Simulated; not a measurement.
# Ta: the γ surface of a lattice plane

A grid of calculations on Ta (Fm-3m, No. 225; 6 atoms in the cell), to see where the energy is lowest and how it rises around there.

Program: an electronic-structure code. Level of theory: DFT LDA, scalar-relativistic, plane waves, PAW. These are calculated values, not measurements.

1 further run of the same task is left out (set aside as unsound or not needed).

### Step 1. The starting structure

Symmetry: Fm-3m, No. 225, cubic system. The conventional cell has a = 4.220 Å, b = 4.220 Å, c = 4.220 Å, α = 90.00°, β = 90.00°, γ = 90.00°. Around Ta (site symmetry m-3m) lie 12 Ta at 2.98 Å.

Structure file:

```xyz
1
Lattice="0.0000 2.1100 2.1100 2.1100 0.0000 2.1100 2.1100 2.1100 0.0000" Properties=species:S:1:pos:R:3 pbc="T T T"
Ta    0.0000    0.0000    0.0000
```

Source of the structure: the Crystallography Open Database.

### Step 2. Probe: one point at the start

input.yaml reads:

```yaml
crystal:
  lattice:
    - [0.0, 2.11, 2.11]
    - [2.11, 0.0, 2.11]
    - [2.11, 2.11, 0.0]
  atoms:
    - { symbol: Ta, position: [0.0, 0.0, 0.0] }
basis:
  ecutwfc: 420
kpoints:
  mp_grid: { grid: [8, 8, 8] }
hamiltonian:
  xc: lda
  pseudopotentials: { kind: paw, paw: { folder: soft_1 } }
scf:
  occupations: { method: gaussian, width: 0.1 }
output:
  forces: true
  stress: true
  eigenvalues: true
```

Run with:

```
$ dft run input.yaml --threads 2 --pin off --max-ram 4096MiB --backend cpu --events-out ev --progress --plain --runs-dir out
```

What it wrote (excerpt; [...] marks lines left out):

```text
[...]
SCF converged after 6 iterations
Free energy (F): -9683.021873 eV
[...]
E sigma→0 (E₀):  -9683.016189 eV
Entropy (-TS):   -0.011367 eV (-11.367 meV/atom)
Fermi energy:    17.605638 eV
[...]
--- Forces (eV/Å), atoms counted from 1 ---
  atom   1  Ta    -0.00000000    -0.00000000    -0.00000000
[...]
--- Stress (GPa, compression-positive) ---
       -9.490651      -0.000000      -0.000000
       -0.000000      -9.490651       0.000000
       -0.000000       0.000000      -9.490651
  P = ⅓ Tr σ = -9.4907 GPa (-94.907 kbar)
--- Band table (eV; the first three rows and the last of 29) ---
  k-point 0: bands = ["-49.9395", "-15.9090", "-15.9090", "-15.9090", "9.5636", "18.0433", "18.0433", "18.0433", "20.9918", "20.9918", "29.8892"]
[...]
```

It took 0.82 s on 2 threads of Arm Neoverse N1, shared host; peak memory 0.24 GiB.

The probe gives pressure -9.5 GPa, largest force 0.00 eV/Å, gap on this mesh none (metal). Stress or forces are large, so a loose relaxation on a coarse mesh comes first.

### Step 3. A loose first relaxation

input.yaml, as its differences from that of step 2:

```diff
@@ -20 +20,6 @@
   eigenvalues: true
+relax:
+  adjacent_minimum: "off"
+  f_tol: 0.05
+  max_steps: 80
+  cell: { stress_tol: 0.5 }
```

Run with:

```
$ dft run input.yaml --threads 2 --pin off --max-ram 4096MiB --backend cpu --events-out ev --progress --plain --runs-dir out
```

What it wrote:

```text
Warning: <dir> the record states the generating functional pbe (its physics header spells it `PBE`), which answers neither for hamiltonian.xc's functional nor for the lda family's — results may be inconsistent (PPs are generated against a specific XC)
Warning: RAYON_NUM_THREADS=2 ignored (pool sized by the plan → 2); use --threads N
Engine: dft, aarch64-unknown-linux-gnu
Pseudopotentials: kind: paw
Pseudopotential: Ta, paw, valence charge 13, recommended cutoff 420 eV (normal), <dir>
Functional definition: SPW92
  exchange = slater_x
  correlation = pw_c
Crystal: 1 atoms, lattice volume = 18.788 Å³
Basis set: ecut = 420 eV, 339 PW (Γ)
Bands: 11, of which v1, the nominal top of the filled ones, is band 7 counted from 1 (6 counted from 0)
Symmetry: 48 space group operations
Space group: Fm-3m (ITA 225), of the structure as read, at distance tolerance 2.7e-5 Å
k-points: 29 of 512
Non-local potential: Ta, projectors of the file, l = 0: 3, l = 1: 2, l = 2: 2, l = 3: 1
PAW form: soft (Blöchl's): semilocal exchange-correlation on the pseudo side does not see the compensation charge
PAW frozen core: Ta, regenerated for the run's functional, and the local potential with it (the file was generated under x = pbe(κ = 0.804, μ = 0.2195149727645171), c = pbe(β = 0.06672455060314922))
PAW one-centre angular grid: Ta, 590 points (default); XC on 64 Gauss nodes
Initial density: superposition of atomic densities (chi_scale 0.1, normalization cell)
Initial wavefunctions: pseudopotential atomic-orbital guess
Functional: x = slater, c = lda
SCF iter   1: F=—  HF=-9683.178285 eV  |F-HF|=—  |Δ(HF+E_count)|=         —  Δρ=4.56e-2  dr2=3.88e-1  ethr=3.10e-3  ⟨swp⟩=5.0  Hψ=1653  notcnv=0
preconditioner: auto → none  [insulator: Δε(μ)=0.170 eV  Ē_g=7.959 eV  σ=0.100 eV  W_gap=0.53  n_scr=0 (ndim 8)  ℏωp=19.2 eV  f_vac=0.000  D(μ)=1.99/eV (n_scr^D=26)  ε∞_Penn≈6.8]
SCF iter   2: F=—  HF=-9683.029537 eV  |F-HF|=—  |Δ(HF+E_count)|=   1.49e-1  Δρ=1.66e-2  dr2=2.98e-2  ethr=2.98e-3  ⟨swp⟩=2.4  Hψ=708  notcnv=0  defer=12
SCF iter   3: F=—  HF=-9683.022030 eV  |F-HF|=—  |Δ(HF+E_count)|=   7.51e-3  Δρ=3.95e-3  dr2=1.19e-3  ethr=2.29e-4  ⟨swp⟩=2.0  Hψ=355  notcnv=0  defer=12
SCF iter   4: F=—  HF=-9683.021873 eV  |F-HF|=—  |Δ(HF+E_count)|=   1.56e-4  Δρ=2.13e-4  dr2=2.62e-6  ethr=9.17e-6  ⟨swp⟩=1.0  Hψ=307  notcnv=0  defer=12
SCF iter   5: F=—  HF=-9683.021873 eV  |F-HF|=—  |Δ(HF+E_count)|=   9.48e-8  Δρ=3.27e-5  dr2=1.33e-7  ethr=7.69e-10  ⟨swp⟩=7.8  Hψ=1688  notcnv=0
SCF iter   6: F=-9683.021873 eV  HF=-9683.021873 eV  |F-HF|=7.11e-10  |Δ(HF+E_count)|=   5.85e-8  Δρ=4.20e-6  dr2=1.53e-9  ethr=7.69e-10  ⟨swp⟩=4.0  Hψ=864  notcnv=0
SCF 1 converged in 6 iterations: F = -9683.021873 eV  dr2 = 1.53e-9
relax step   1: F+E_penalty+E_count = -9683.02187298 eV  Δ(F+E_penalty+E_count) = +0.000e0 eV  max|allowed force component| = 0.000e0 eV/Å  Δτ_max = 0.0000 Å  P = -9.491 GPa  Ω = 18.788 Å³  (6 SCF iters, dr2 threshold 1.00e-7 eV, accepted)
Crystal: 1 atoms, lattice volume = 16.234 Å³
Basis set: ecut = 420 eV, 331 PW (Γ)
Initial density: handed on by an earlier stage of this run
Initial wavefunctions: those handed on with the density
iter 1 solved again at ethr=1.97e-5 eV; its pass at ethr=3.10e-3 eV (dr2=2.56e-3 eV) is discarded
SCF iter   1: F=—  HF=-9682.950192 eV  |F-HF|=—  |Δ(HF+E_count)|=         —  Δρ=4.75e-3  dr2=2.55e-3  ethr=1.97e-5  ⟨swp⟩=1.0  Hψ=2287  notcnv=0
preconditioner: auto → none  [metal: Δε(μ)=0.059 eV  Ē_g=8.968 eV  σ=0.100 eV  W_gap=0.31  n_scr=0 (ndim 8)  ℏωp=20.6 eV  f_vac=0.000  D(μ)=1.71/eV (n_scr^D=14)]
SCF iter   2: F=—  HF=-9682.948719 eV  |F-HF|=—  |Δ(HF+E_count)|=   1.47e-3  Δρ=1.88e-3  dr2=2.48e-4  ethr=1.96e-5  ⟨swp⟩=2.1  Hψ=384  notcnv=0
SCF iter   3: F=—  HF=-9682.948505 eV  |F-HF|=—  |Δ(HF+E_count)|=   2.15e-4  Δρ=2.58e-4  dr2=3.16e-6  ethr=1.91e-6  ⟨swp⟩=2.3  Hψ=442  notcnv=0
SCF iter   4: F=—  HF=-9682.948502 eV  |F-HF|=—  |Δ(HF+E_count)|=   2.37e-6  Δρ=3.44e-5  dr2=8.65e-8  ethr=7.69e-10  ⟨swp⟩=3.7  Hψ=1462  notcnv=0
SCF iter   5: F=-9682.948502 eV  HF=-9682.948502 eV  |F-HF|=5.64e-11  |Δ(HF+E_count)|=   3.27e-8  Δρ=1.37e-6  dr2=9.01e-11  ethr=6.66e-10  ⟨swp⟩=3.0  Hψ=1097  notcnv=0
SCF 2 converged in 5 iterations: F = -9682.948502 eV  dr2 = 9.01e-11
relax step   2: F+E_penalty+E_count = -9682.94850223 eV  Δ(F+E_penalty+E_count) = +7.337e-2 eV  max|allowed force component| = 0.000e0 eV/Å  Δτ_max = 0.0000 Å  P = +22.519 GPa  Ω = 16.234 Å³  energy of the carried Pulay correction = +3.061e-4 eV  (5 SCF iters, dr2 threshold 1.00e-7 eV, rejected (line search))
Crystal: 1 atoms, lattice volume = 17.951 Å³
iter 1 solved again at ethr=1.22e-5 eV; its pass at ethr=3.10e-3 eV (dr2=1.58e-3 eV) is discarded
SCF iter   1: F=—  HF=-9683.051662 eV  |F-HF|=—  |Δ(HF+E_count)|=         —  Δρ=3.41e-3  dr2=1.57e-3  ethr=1.22e-5  ⟨swp⟩=1.0  Hψ=2394  notcnv=0
preconditioner: auto → none  [metal: Δε(μ)=0.047 eV  Ē_g=8.162 eV  σ=0.100 eV  W_gap=0.25  n_scr=0 (ndim 8)  ℏωp=19.6 eV  f_vac=0.000  D(μ)=2.30/eV (n_scr^D=26)]
SCF iter   2: F=—  HF=-9683.050828 eV  |F-HF|=—  |Δ(HF+E_count)|=   8.34e-4  Δρ=1.32e-3  dr2=1.43e-4  ethr=1.21e-5  ⟨swp⟩=2.0  Hψ=373  notcnv=0
SCF iter   3: F=—  HF=-9683.050716 eV  |F-HF|=—  |Δ(HF+E_count)|=   1.12e-4  Δρ=1.94e-4  dr2=2.50e-6  ethr=1.10e-6  ⟨swp⟩=2.2  Hψ=451  notcnv=0
SCF iter   4: F=—  HF=-9683.050715 eV  |F-HF|=—  |Δ(HF+E_count)|=   9.79e-7  Δρ=2.94e-5  dr2=7.83e-8  ethr=1.92e-8  ⟨swp⟩=2.4  Hψ=463  notcnv=0
SCF iter   5: F=—  HF=-9683.050715 eV  |F-HF|=—  |Δ(HF+E_count)|=   2.47e-7  Δρ=1.08e-6  dr2=1.50e-10  ethr=7.69e-12  ⟨swp⟩=3.8  Hψ=1183  notcnv=0
SCF iter   6: F=-9683.050715 eV  HF=-9683.050715 eV  |F-HF|=0.00e0  |Δ(HF+E_count)|=  6.00e-11  Δρ=7.03e-8  dr2=3.32e-13  ethr=1.16e-12  ⟨swp⟩=2.0  Hψ=1059  notcnv=0
SCF 3 converged in 6 iterations: F = -9683.050715 eV  dr2 = 3.32e-13
relax step   3: F+E_penalty+E_count = -9683.05071532 eV  Δ(F+E_penalty+E_count) = -2.884e-2 eV  max|allowed force component| = 0.000e0 eV/Å  Δτ_max = 0.0000 Å  P = -1.281 GPa  Ω = 17.951 Å³  energy of the carried Pulay correction = +9.562e-5 eV  (6 SCF iters, accepted)
Crystal: 1 atoms, lattice volume = 17.827 Å³
iter 1 solved again at ethr=7.34e-8 eV; its pass at ethr=3.10e-3 eV (dr2=9.54e-6 eV) is discarded
SCF iter   1: F=—  HF=-9683.051210 eV  |F-HF|=—  |Δ(HF+E_count)|=         —  Δρ=2.61e-4  dr2=9.43e-6  ethr=7.34e-8  ⟨swp⟩=2.0  Hψ=2092  notcnv=0
preconditioner: auto → none  [metal: Δε(μ)=0.058 eV  Ē_g=8.207 eV  σ=0.100 eV  W_gap=0.31  n_scr=0 (ndim 8)  ℏωp=19.7 eV  f_vac=0.000  D(μ)=2.26/eV (n_scr^D=26)]
SCF iter   2: F=—  HF=-9683.051205 eV  |F-HF|=—  |Δ(HF+E_count)|=   4.80e-6  Δρ=9.67e-5  dr2=7.09e-7  ethr=7.25e-8  ⟨swp⟩=2.3  Hψ=409  notcnv=0
SCF iter   3: F=-9683.051205 eV  HF=-9683.051205 eV  |F-HF|=1.78e-8  |Δ(HF+E_count)|=   5.15e-7  Δρ=1.69e-5  dr2=1.53e-8  ethr=7.69e-10  ⟨swp⟩=4.8  Hψ=1292  notcnv=0
SCF 4 converged in 3 iterations: F = -9683.051205 eV  dr2 = 1.53e-8
relax step   4: F+E_penalty+E_count = -9683.05120481 eV  Δ(F+E_penalty+E_count) = -4.895e-4 eV  max|allowed force component| = 0.000e0 eV/Å  Δτ_max = 0.0000 Å  P = +0.060 GPa  Ω = 17.827 Å³  energy of the carried Pulay correction = +1.102e-4 eV  (3 SCF iters, dr2 threshold 1.00e-7 eV, accepted)
Initial wavefunctions: pseudopotential atomic-orbital guess (no wavefunctions were taken with the density)
iter 1 solved again at ethr=1.49e-8 eV; its pass at ethr=3.10e-3 eV (dr2=1.94e-6 eV) is discarded
SCF iter   1: F=—  HF=-9683.051105 eV  |F-HF|=—  |Δ(HF+E_count)|=         —  Δρ=5.51e-5  dr2=6.51e-8  ethr=1.49e-8  ⟨swp⟩=3.1  Hψ=2641  notcnv=0
preconditioner: auto → none  [metal: Δε(μ)=0.059 eV  Ē_g=8.208 eV  σ=0.100 eV  W_gap=0.31  n_scr=0 (ndim 8)  ℏωp=19.7 eV  f_vac=0.000  D(μ)=2.27/eV (n_scr^D=26)]
SCF iter   2: F=—  HF=-9683.051102 eV  |F-HF|=—  |Δ(HF+E_count)|=   3.03e-6  Δρ=2.73e-5  dr2=1.47e-8  ethr=5.01e-10  ⟨swp⟩=1.0  Hψ=319  notcnv=0
SCF iter   3: F=-9683.051102 eV  HF=-9683.051102 eV  |F-HF|=1.51e-10  |Δ(HF+E_count)|=   2.36e-9  Δρ=1.40e-6  dr2=2.05e-10  ethr=7.69e-12  ⟨swp⟩=3.1  Hψ=1124  notcnv=0
SCF 5 converged in 3 iterations: F = -9683.051102 eV  dr2 = 2.05e-10
relax step   5: F+E_penalty+E_count = -9683.05110160 eV  Δ(F+E_penalty+E_count) = +1.032e-4 eV  max|allowed force component| = 0.000e0 eV/Å  Δτ_max = 0.0000 Å  P = +0.057 GPa  Ω = 17.827 Å³  stress off target by 5.68e-2 GPa  SCF on the basis re-selected at this cell (its energy is not comparable with the rows above)  (3 SCF iters)
basis re-selected at this cell: Δ(F+E_penalty+E_count) = +1.032e-4 eV, ΔP = -0.003 GPa vs the last step (what re-selecting the basis moved, of the pressure what is left beyond the Pulay correction that the steps carried, after the strain that the cell walked since its last selection, with what the two solves' SCF thresholds leave and, on support functions, any second-order correction that the steps lacked; it is no measure of the basis error at this ecutwfc). This SCF's stress stands 5.68e-2 GPa from its target on what of the cell is left free (relax.cell.stress_tol is 5.00e-1 GPa) and its largest allowed force component is 0.00e0 eV/Å (relax.f_tol is 5.00e-2 eV/Å): within both
SCF converged after 3 iterations
Free energy (F): -9683.051102 eV
Harris-Foulkes:  -9683.051102 eV  (|F-HF|=1.51e-10)
Internal energy: -9683.039772 eV  (E = F + TS)
E sigma→0 (E₀):  -9683.045437 eV
Entropy (-TS):   -0.011330 eV (-11.330 meV/atom)
Fermi energy:    18.708613 eV
--- Per-component energies (eV) ---
  E_band       = -106.355060
  E_kinetic    = 394.270210
  E_local      = -547.103824  (includes V_loc(G=0)·N_el)
  E_nonlocal   = -5.855086
  E_hartree    = 197.078116
  E_xc         = -318.671842
  E_vxc        = -234.253827  (∫ρ·V_xc dr)
  E_paw        = -8057.698465  (= ΣΔE_a)
  E_vpaw       = -107.568483  (= ΣTr[D̂ρ^β])
  E_aug_tail   = 0.000097  (compensation charges beyond the density's cutoff)
  E_ewald      = -1345.317975
  E_core_change = 0.258997  (= ΣΔE_core)
  E_smearing   = -0.011330  (= −TS)
  E_closure    = 0.000000  (closes the sum)
  Σ components = -9683.051102   (vs F -9683.051102, Δ=0.00e0)
--- Forces (eV/Å), atoms counted from 1 ---
  atom   1  Ta    -0.00000000     0.00000000    -0.00000000
  max |Σ_I F_I| component: 5.75e-32 eV/Å
--- Stress (GPa, compression-positive) ---
        0.056764      -0.000000      -0.000000
       -0.000000       0.056764      -0.000000
       -0.000000       0.000000       0.056764
  P = ⅓ Tr σ = 0.0568 GPa (0.568 kbar)
--- Band table (eV; the first three rows and the last of 29) ---
  k-point 0: bands = ["-48.6935", "-14.6015", "-14.6015", "-14.6015", "10.4497", "19.1338", "19.1338", "19.1338", "22.3077", "22.3077", "31.1125"]
  k-point 1: bands = ["-48.6772", "-14.7931", "-14.6256", "-14.6256", "11.0971", "18.6353", "19.4119", "19.4119", "22.0594", "22.0594", "32.3246"]
  k-point 2: bands = ["-48.6375", "-15.2362", "-14.6830", "-14.6830", "12.6306", "18.0070", "19.5533", "19.5533", "22.3605", "22.3605", "31.3306"]
  k-point 28: bands = ["-48.5439", "-15.4011", "-15.4011", "-15.0599", "15.8003", "17.5585", "17.5585", "20.7578", "25.6315", "29.1069", "29.6203"]
--- Relaxed structure (4 steps of the walk, 3 accepted, 1 SCFs on fresh bases) ---
  F+E_penalty+E_count = -9683.05110160 eV   max|allowed force component| = 0.000e0 eV/Å   (the final SCF, on the basis selected at the relaxed cell)
  cell:  # Å, volume = 17.8266 Å³
    - [1.0190744065791177e-34, 2.0733844813840916, 2.0733844813840916]
    - [2.0733844813840916, -3.435395362803824e-34, 2.0733844813840916]
    - [2.0733844813840916, 2.0733844813840916, -1.1424779480008081e-34]
  atoms:
    - { symbol: Ta, position: [0.0, 0.0, 0.0] }
```

Wall time 2.9 s (2 threads of Arm Neoverse N1, shared host); peak memory 0.26 GiB.

Step by step:

| step | energy from step 1 (eV/cell) | largest force component (eV/Å) | pressure (GPa) | volume (Å³) |
| --- | --- | --- | --- | --- |
| 1 | 0.0000 | 0.0000 | -9.49 | 18.79 |
| 2 | 0.0734 | 0.0000 | 22.52 | 16.23 |
| 3 | -0.0288 | 0.0000 | -1.28 | 17.95 |
| 4 | -0.0293 | 0.0000 | 0.06 | 17.83 |
| 5 | -0.0292 | 0.0000 | 0.06 | 17.83 |

Step 1 is the start. Step 5 repeats the geometry before it on a plane-wave basis chosen anew for that cell, so its energy need not be comparable with the rows above. Step 2 was tried and not accepted.

Lengths and angles in the start's conventional setting:

|  | before | after | change |
| --- | --- | --- | --- |
| a (Å) | 4.220 | 4.147 | -1.7 % |
| b (Å) | 4.220 | 4.147 | -1.7 % |
| c (Å) | 4.220 | 4.147 | -1.7 % |
| volume (Å³/atom) | 18.79 | 17.83 | -5.1 % |
| shortest distance (Å) | 2.984 | 2.932 | -1.7 % |
| space group (0.01 Å) | Fm-3m | Fm-3m | same |

Forces and stress were held to the start's 48 operations: a distortion of lower symmetry was not tested.

(Part 1 of 4 ends here.)
